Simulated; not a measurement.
# Sn: which structure is lowest, part 2 of 2

Aim: relax 2 candidate structures of Sn by the same steps and rank them by energy.

DFT r2SCAN, scalar-relativistic, plane waves, PAW.

## Step 6: Relaxing cell and atoms (candidate B)

The input, input.yaml:

```yaml
crystal:
  lattice:
    - [-1.726539, 1.775547, 2.338342]
    - [1.726539, -1.775547, 2.338342]
    - [1.726539, 1.775547, -2.338342]
  atoms:
    - { symbol: Sn, position: [0.0, 0.0, 0.0] }
basis:
  ecutwfc: 500
kpoints:
  mp_grid: { grid: [22, 22, 22] }
hamiltonian:
  xc: r2scan
scf:
  occupations: { method: gaussian, width: 0.1 }
output:
  forces: true
  stress: true
  eigenvalues: true
relax:
  adjacent_minimum: "off"
  f_tol: 0.01
  max_steps: 80
  cell: { stress_tol: 0.05 }
```

Output:

```text
Warning: RAYON_NUM_THREADS=1 ignored (pool sized by the plan → 1); use --threads N
Engine: dft, aarch64-unknown-linux-gnu
Pseudopotentials: kind: paw
Pseudopotential: Sn, paw, valence charge 14, recommended cutoff 500 eV (meta_gga), Sn.paw
Functional definition: r2SCAN
  parameter k0 = 0.174
  parameter k1 = 0.065
  parameter a1 = 4.9479
  exchange = r2scan_x(k0 = k0, k1 = k1, a1 = a1)
  correlation = r2scan_c
Crystal: 1 atoms, lattice volume = 28.673 Å³
Basis set: ecut = 500 eV, 729 PW (Γ), exchange–correlation on 100×100×100 points (64 copies of the dense FFT grid, shifted against one another)
Bands: 11, of which v1, the nominal top of the filled ones, is band 7 counted from 1 (6 counted from 0)
Symmetry: 8 space group operations
Space group: Immm (ITA 71), of the structure as read, at distance tolerance 3.1e-5 Å
k-points: 1530 of 10648
Non-local potential: Sn, projectors of the file, l = 0: 2, l = 1: 2, l = 2: 2, l = 3: 2
PAW form: soft (Blöchl's): semilocal exchange-correlation on the pseudo side does not see the compensation charge
PAW frozen core: Sn, regenerated for the run's functional (the file was generated under x = pbe(κ = 0.804, μ = 0.2195149727645171), c = pbe(β = 0.06672455060314922))
PAW one-centre angular grid: Sn, 590 points (default); XC on 249 of its mesh's 2787 points in the sphere
Initial density: superposition of atomic densities (neutral atoms: chi_scale 0, normalization atom), corrected by the library's trained network
Initial wavefunctions: pseudopotential atomic-orbital guess
Functional: x = r2scan, c = r2scan; τ floored in thin density (d = 2e-4 eV/Å³)
SCF iter   1: F=—  HF=-6038.383423 eV  |F-HF|=—  |Δ(HF+E_count)|=         —  Δρ=4.39e-3  dr2=2.73e-3  dr2_τ=1.15e-4  ethr=1.77e-3  ⟨swp⟩=5.0  Hψ=99796  notcnv=0
preconditioner: auto → none  [metal: Δε(μ)=0.002 eV  Ē_g=23.912 eV  σ=0.100 eV  W_gap=0.01  n_scr=8 (ndim 8)  ℏωp=25.9 eV  f_vac=0.000  D(μ)=0.46/eV (n_scr^D=0)  sad-step TF]
SCF iter   2: F=—  HF=-6038.387639 eV  |F-HF|=—  |Δ(HF+E_count)|=   4.22e-3  Δρ=2.35e-3  dr2=9.40e-4  dr2_τ=2.06e-5  ethr=1.95e-5  ⟨swp⟩=3.0  Hψ=44676  notcnv=0  defer=297
SCF iter   3: F=—  HF=-6038.388314 eV  |F-HF|=—  |Δ(HF+E_count)|=   6.75e-4  Δρ=3.86e-4  dr2=3.69e-5  dr2_τ=1.28e-6  ethr=6.72e-6  ⟨swp⟩=2.0  Hψ=19569  notcnv=0  defer=297
SCF iter   4: F=—  HF=-6038.388347 eV  |F-HF|=—  |Δ(HF+E_count)|=   3.29e-5  Δρ=8.36e-5  dr2=1.18e-6  dr2_τ=1.57e-8  ethr=2.64e-7  ⟨swp⟩=2.1  Hψ=24929  notcnv=0  defer=298
iter 5 did not close the SCF: its close was put off for the readings that it lacked (scf_convergence_deferred on its scf_iter line)
SCF iter   5: F=-6038.388348 eV  HF=-6038.388348 eV  |F-HF|=9.31e-8  |Δ(HF+E_count)|=   1.09e-6  Δρ=1.47e-5  dr2=8.05e-8  dr2_τ=7.55e-10  ethr=8.44e-9  ⟨swp⟩=2.0  Hψ=26754  notcnv=0  defer=298
SCF iter   6: F=-6038.388348 eV  HF=-6038.388348 eV  |F-HF|=2.03e-9  |Δ(HF+E_count)|=   1.13e-7  Δρ=2.01e-6  dr2=1.06e-9  dr2_τ=2.00e-11  ethr=5.75e-10  ⟨swp⟩=4.0  Hψ=64645  notcnv=0
SCF 1 converged in 6 iterations: F = -6038.388348 eV  dr2 = 1.06e-9
relax step   1: F+E_penalty+E_count = -6038.38834805 eV  Δ(F+E_penalty+E_count) = +0.000e0 eV  max|allowed force component| = 0.000e0 eV/Å  Δτ_max = 0.0000 Å  P = -2.249 GPa  Ω = 28.673 Å³  (6 SCF iters, dr2 threshold 1.00e-7 eV, accepted)
Crystal: 1 atoms, lattice volume = 27.253 Å³
Basis set: ecut = 500 eV, 685 PW (Γ), exchange–correlation on 100×100×100 points (64 copies of the dense FFT grid, shifted against one another)
Initial density: handed on by an earlier stage of this run
Initial wavefunctions: those handed on with the density
iter 1 solved again at ethr=1.81e-7 eV; its pass at ethr=3.10e-3 eV (dr2=2.53e-5 eV) is discarded
SCF iter   1: F=—  HF=-6038.377014 eV  |F-HF|=—  |Δ(HF+E_count)|=         —  Δρ=3.56e-4  dr2=2.67e-5  dr2_τ=5.74e-3  ethr=1.81e-7  ⟨swp⟩=2.2  Hψ=160848  notcnv=0
preconditioner: auto → none  [metal: Δε(μ)=0.003 eV  Ē_g=24.123 eV  σ=0.100 eV  W_gap=0.02  n_scr=8 (ndim 8)  ℏωp=26.6 eV  f_vac=0.000  D(μ)=0.42/eV (n_scr^D=0)]
SCF iter   2: F=—  HF=-6038.398997 eV  |F-HF|=—  |Δ(HF+E_count)|=   2.20e-2  Δρ=4.47e-4  dr2=4.25e-5  dr2_τ=4.80e-7  ethr=1.81e-7  ⟨swp⟩=3.0  Hψ=36801  notcnv=0
SCF iter   3: F=—  HF=-6038.399032 eV  |F-HF|=—  |Δ(HF+E_count)|=   3.47e-5  Δρ=2.48e-4  dr2=1.13e-5  dr2_τ=9.75e-8  ethr=1.81e-7  ⟨swp⟩=3.0  Hψ=27399  notcnv=0
SCF iter   4: F=—  HF=-6038.399046 eV  |F-HF|=—  |Δ(HF+E_count)|=   1.48e-5  Δρ=7.45e-5  dr2=1.78e-6  dr2_τ=1.52e-8  ethr=8.10e-8  ⟨swp⟩=2.3  Hψ=21765  notcnv=0
SCF iter   5: F=—  HF=-6038.399046 eV  |F-HF|=—  |Δ(HF+E_count)|=   4.67e-7  Δρ=4.31e-5  dr2=4.83e-7  dr2_τ=1.12e-8  ethr=1.27e-8  ⟨swp⟩=2.2  Hψ=25952  notcnv=0
SCF iter   6: F=-6038.399047 eV  HF=-6038.399047 eV  |F-HF|=8.26e-8  |Δ(HF+E_count)|=   6.30e-7  Δρ=1.57e-5  dr2=6.25e-8  dr2_τ=1.50e-9  ethr=7.14e-10  ⟨swp⟩=3.0  Hψ=63748  notcnv=0
the search or the solves at the SCF's close seem to have found levels that the self-consistency loop had missed (the run counts 2). By its estimate they hold under 1e-12 electrons; where the run keeps them, the occupations were computed again with them
SCF 2 converged in 6 iterations: F = -6038.399047 eV  dr2 = 6.25e-8
relax step   2: F+E_penalty+E_count = -6038.39904661 eV  Δ(F+E_penalty+E_count) = -1.070e-2 eV  max|allowed force component| = 0.000e0 eV/Å  Δτ_max = 0.0000 Å  P = +0.068 GPa  Ω = 27.253 Å³  energy of the carried Pulay correction = +3.883e-5 eV  (6 SCF iters, dr2 threshold 1.00e-7 eV, accepted)
Crystal: 1 atoms, lattice volume = 27.247 Å³
Basis set: ecut = 500 eV, 689 PW (Γ), exchange–correlation on 100×100×100 points (64 copies of the dense FFT grid, shifted against one another)
iter 1 solved again at ethr=1.23e-7 eV; its pass at ethr=3.10e-3 eV (dr2=1.72e-5 eV) is discarded
SCF iter   1: F=—  HF=-6038.399289 eV  |F-HF|=—  |Δ(HF+E_count)|=         —  Δρ=2.34e-4  dr2=2.29e-5  dr2_τ=9.26e-5  ethr=1.23e-7  ⟨swp⟩=3.7  Hψ=153019  notcnv=0
preconditioner: auto → none  [metal: Δε(μ)=0.005 eV  Ē_g=24.096 eV  σ=0.100 eV  W_gap=0.03  n_scr=8 (ndim 8)  ℏωp=26.6 eV  f_vac=0.000  D(μ)=0.41/eV (n_scr^D=0)]
SCF iter   2: F=—  HF=-6038.399563 eV  |F-HF|=—  |Δ(HF+E_count)|=   2.74e-4  Δρ=7.66e-5  dr2=9.32e-7  dr2_τ=4.56e-8  ethr=1.23e-7  ⟨swp⟩=2.3  Hψ=28478  notcnv=0
SCF iter   3: F=—  HF=-6038.399564 eV  |F-HF|=—  |Δ(HF+E_count)|=   9.47e-7  Δρ=4.49e-5  dr2=2.94e-7  dr2_τ=5.74e-9  ethr=7.14e-10  ⟨swp⟩=6.9  Hψ=91095  notcnv=0
SCF iter   4: F=-6038.399564 eV  HF=-6038.399564 eV  |F-HF|=6.53e-10  |Δ(HF+E_count)|=   4.66e-7  Δρ=5.15e-6  dr2=9.23e-9  dr2_τ=6.40e-11  ethr=7.14e-10  ⟨swp⟩=5.9  Hψ=76813  notcnv=0
SCF 3 converged in 4 iterations: F = -6038.399564 eV  dr2 = 9.23e-9
relax step   3: F+E_penalty+E_count = -6038.39956444 eV  Δ(F+E_penalty+E_count) = -5.178e-4 eV  max|allowed force component| = 0.000e0 eV/Å  Δτ_max = 0.0000 Å  P = +0.055 GPa  Ω = 27.247 Å³  energy of the carried Pulay correction = +3.891e-5 eV  (4 SCF iters, dr2 threshold 1.00e-7 eV, accepted)
[... from here on, the SCF cycles and remarks between the steps are left out ...]
relax step   4: F+E_penalty+E_count = -6038.40024822 eV  Δ(F+E_penalty+E_count) = -6.838e-4 eV  max|allowed force component| = 0.000e0 eV/Å  Δτ_max = 0.0000 Å  P = +0.038 GPa  Ω = 27.239 Å³  energy of the carried Pulay correction = +3.882e-5 eV  (4 SCF iters, dr2 threshold 1.00e-7 eV, accepted)
relax step   5: F+E_penalty+E_count = -6038.40037740 eV  Δ(F+E_penalty+E_count) = -1.292e-4 eV  max|allowed force component| = 0.000e0 eV/Å  Δτ_max = 0.0000 Å  P = +0.062 GPa  Ω = 27.219 Å³  energy of the carried Pulay correction = +3.846e-5 eV  (4 SCF iters, dr2 threshold 8.15e-8 eV, accepted)
relax step   6: F+E_penalty+E_count = -6038.40044615 eV  Δ(F+E_penalty+E_count) = -6.875e-5 eV  max|allowed force component| = 0.000e0 eV/Å  Δτ_max = 0.0000 Å  P = -0.004 GPa  Ω = 27.256 Å³  energy of the carried Pulay correction = +3.751e-5 eV  (4 SCF iters, dr2 threshold 3.69e-8 eV, accepted)
relax step   7: F+E_penalty+E_count = -6038.40042845 eV  Δ(F+E_penalty+E_count) = +1.770e-5 eV  max|allowed force component| = 0.000e0 eV/Å  Δτ_max = 0.0000 Å  P = -0.039 GPa  Ω = 27.276 Å³  energy of the carried Pulay correction = +3.732e-5 eV  (5 SCF iters, dr2 threshold 6.83e-9 eV, rejected (line search))
relax step   8: F+E_penalty+E_count = -6038.40047736 eV  Δ(F+E_penalty+E_count) = -3.121e-5 eV  max|allowed force component| = 0.000e0 eV/Å  Δτ_max = 0.0000 Å  P = +0.007 GPa  Ω = 27.251 Å³  energy of the carried Pulay correction = +3.778e-5 eV  (8 SCF iters, accepted)
relax step   9: F+E_penalty+E_count = -6038.40047469 eV  Δ(F+E_penalty+E_count) = +2.669e-6 eV  max|allowed force component| = 0.000e0 eV/Å  Δτ_max = 0.0000 Å  P = -0.025 GPa  Ω = 27.269 Å³  energy of the carried Pulay correction = +3.753e-5 eV  (8 SCF iters, rejected (line search))
relax step  10: F+E_penalty+E_count = -6038.40048532 eV  Δ(F+E_penalty+E_count) = -7.960e-6 eV  max|allowed force component| = 0.000e0 eV/Å  Δτ_max = 0.0000 Å  P = +0.002 GPa  Ω = 27.254 Å³  energy of the carried Pulay correction = +3.781e-5 eV  (7 SCF iters, accepted)
Initial wavefunctions: pseudopotential atomic-orbital guess (no wavefunctions were taken with the density)
iter 1 solved again at ethr=2.31e-8 eV; its pass at ethr=3.10e-3 eV (dr2=3.24e-6 eV) is discarded
SCF iter   1: F=—  HF=-6038.400461 eV  |F-HF|=—  |Δ(HF+E_count)|=         —  Δρ=1.10e-5  dr2=3.77e-9  dr2_τ=2.85e-8  ethr=2.31e-8  ⟨swp⟩=3.3  Hψ=149230  notcnv=0
SCF iter   2: F=—  HF=-6038.400461 eV  |F-HF|=—  |Δ(HF+E_count)|=   1.15e-7  Δρ=5.36e-6  dr2=9.62e-10  dr2_τ=4.00e-10  ethr=2.69e-11  ⟨swp⟩=2.1  Hψ=27745  notcnv=0
SCF iter   3: F=—  HF=-6038.400461 eV  |F-HF|=—  |Δ(HF+E_count)|=   1.16e-8  Δρ=6.79e-7  dr2=1.56e-11  dr2_τ=8.55e-12  ethr=6.87e-12  ⟨swp⟩=2.4  Hψ=26683  notcnv=0
SCF iter   4: F=-6038.400461 eV  HF=-6038.400461 eV  |F-HF|=5.46e-12  |Δ(HF+E_count)|=  2.67e-10  Δρ=1.12e-7  dr2=1.17e-12  dr2_τ=1.50e-13  ethr=1.00e-12  ⟨swp⟩=6.0  Hψ=68082  notcnv=0
SCF 11 converged in 4 iterations: F = -6038.400461 eV  dr2 = 1.17e-12
relax step  11: F+E_penalty+E_count = -6038.40046117 eV  Δ(F+E_penalty+E_count) = +2.415e-5 eV  max|allowed force component| = 0.000e0 eV/Å  Δτ_max = 0.0000 Å  P = +0.001 GPa  Ω = 27.254 Å³  stress off target by 4.92e-3 GPa  SCF on the basis re-selected at this cell (its energy is not comparable with the rows above)  (4 SCF iters)
basis re-selected at this cell: Δ(F+E_penalty+E_count) = +2.415e-5 eV, ΔP = -0.001 GPa vs the last step (what re-selecting the basis moved, of the pressure what is left beyond the Pulay correction that the steps carried, after the strain that the cell walked since its last selection, with what the two solves' SCF thresholds leave and, on support functions, any second-order correction that the steps lacked; it is no measure of the basis error at this ecutwfc). This SCF's stress stands 4.92e-3 GPa from its target on what of the cell is left free (relax.cell.stress_tol is 5.00e-2 GPa) and its largest allowed force component is 0.00e0 eV/Å (relax.f_tol is 1.00e-2 eV/Å): within both
SCF converged after 4 iterations
Free energy (F): -6038.400461 eV
Harris-Foulkes:  -6038.400461 eV  (|F-HF|=5.46e-12)
Internal energy: -6038.398365 eV  (E = F + TS)
E sigma→0 (E₀):  -6038.399413 eV
Entropy (-TS):   -0.002097 eV (-2.097 meV/atom)
Fermi energy:    10.839936 eV
--- Per-component energies (eV) ---
  E_band       = -90.535509
  E_kinetic    = 185.612678
  E_local      = -825.774509  (includes V_loc(G=0)·N_el)
  E_nonlocal   = -33.195437
  E_hartree    = 520.983967
  E_xc         = -375.052513
  E_vxc        = -105.032026  (∫ρ·V_xc dr)
  E_paw        = -4157.417181  (= ΣΔE_a)
  E_vpaw       = -360.894553  (= ΣTr[D̂ρ^β])
  E_aug_tail   = -0.000000  (compensation charges beyond the density's cutoff)
  E_vtau       = 6.780402  (kinetic-family band-sum trace: ∫τ·v_τ [+ j·A + Jᵃ·Aᵃ] dr)
  E_ewald      = -1354.290689
  E_core_change = 0.735320  (= ΣΔE_core)
  E_smearing   = -0.002097  (= −TS)
  E_closure    = 0.000000  (closes the sum)
  Σ components = -6038.400461   (vs F -6038.400461, Δ=0.00e0)
--- Forces (eV/Å), atoms counted from 1 ---
  atom   1  Sn     0.00000000    -0.00000000    -0.00000000
  max |Σ_I F_I| component: 1.56e-31 eV/Å
--- Stress (GPa, compression-positive) ---
        0.001342      -0.000000      -0.000000
       -0.000000      -0.003294       0.000000
       -0.000000       0.000000       0.004924
  P = ⅓ Tr σ = 0.0010 GPa (0.010 kbar)
--- Band table (eV; the first three rows and the last of 1530) ---
  k-point 0: bands = ["-11.5395", "-11.5394", "-11.4843", "-11.4781", "-11.4081", "-0.8890", "18.8487", "19.0715", "19.0743", "22.1608", "23.0845"]
  k-point 1: bands = ["-11.5412", "-11.5350", "-11.4820", "-11.4784", "-11.4082", "-0.8325", "18.5342", "18.8040", "18.8360", "21.5636", "23.4814"]
  k-point 2: bands = ["-11.5461", "-11.5221", "-11.4797", "-11.4753", "-11.4081", "-0.6630", "17.8171", "18.1690", "18.1887", "20.7510", "23.3312"]
  k-point 1529: bands = ["-11.6039", "-11.5543", "-11.3688", "-11.3262", "-11.3262", "6.8268", "7.5212", "12.1351", "12.1384", "15.8676", "16.1923"]
--- Relaxed structure (10 steps of the walk, 8 accepted, 1 SCFs on fresh bases) ---
  F+E_penalty+E_count = -6038.40046117 eV   max|allowed force component| = 0.000e0 eV/Å   (the final SCF, on the basis selected at the relaxed cell)
  cell:  # Å, volume = 27.2539 Å³
    - [-1.7419171721814688, 1.742145580751289, 2.245208913774867]
    - [1.7419171721814688, -1.742145580751289, 2.245208913774867]
    - [1.7419171721814688, 1.742145580751289, -2.245208913774867]
  atoms:
    - { symbol: Sn, position: [0.0, 0.0, 0.0] }
```

It took 11 min on 1 thread of an Arm CPU, shared host; peak memory 0.97 GiB.

The steps of the relaxation:

```csv
step,E - E(step 1) (eV/cell),largest force component (eV/Å),pressure (GPa),volume (Å³)
1,0.0000,0.0000,-2.25,28.67
2,-0.0107,0.0000,0.07,27.25
3,-0.0112,0.0000,0.05,27.25
4,-0.0119,0.0000,0.04,27.24
5,-0.0120,0.0000,0.06,27.22
6,-0.0121,0.0000,0.00,27.26
7,-0.0121,0.0000,-0.04,27.28
8,-0.0121,0.0000,0.01,27.25
9,-0.0121,0.0000,-0.03,27.27
10,-0.0121,0.0000,0.00,27.25
11,-0.0121,0.0000,0.00,27.25
```

Step 1 is the start. Step 11 repeats the geometry before it on a plane-wave basis chosen anew for that cell, so its energy need not be comparable with the rows above.

Lengths and angles in the start's conventional setting:

|  | before | after | change |
| --- | --- | --- | --- |
| a (Å) | 3.453 | 3.484 | +0.9 % |
| b (Å) | 3.551 | 3.484 | -1.9 % |
| c (Å) | 4.677 | 4.490 | -4.0 % |
| volume (Å³/atom) | 28.67 | 27.25 | -5.0 % |
| shortest distance (Å) | 3.406 | 3.333 | -2.1 % |
| space group (0.01 Å) | Immm | I4/mmm | changed |

## Step 7: Ranking

This closing draws on all 2 parts. Changes of volume or cell count from the first structure of part 1.

| candidate | start | space group at the end | atoms | volume (Å³/atom) | energy above the lowest (meV/atom) | gap on the mesh (eV) |
| --- | --- | --- | --- | --- | --- | --- |
| A | structure listed in a database for this formula (Fd-3m, No. 227) | Fd-3m | 2 | 35.36 | 0.0 | 0.00 |
| B | structure listed in a database for this formula (Immm, No. 71) | I4/mmm | 1 | 27.25 | 241.0 | 0.00 |

What this shows: The lowest is A, in Fd-3m; B follows 241 meV/atom higher. Other structures, not tried here, may lie lower. Candidate B ended in another space group than at the start: Immm to I4/mmm.
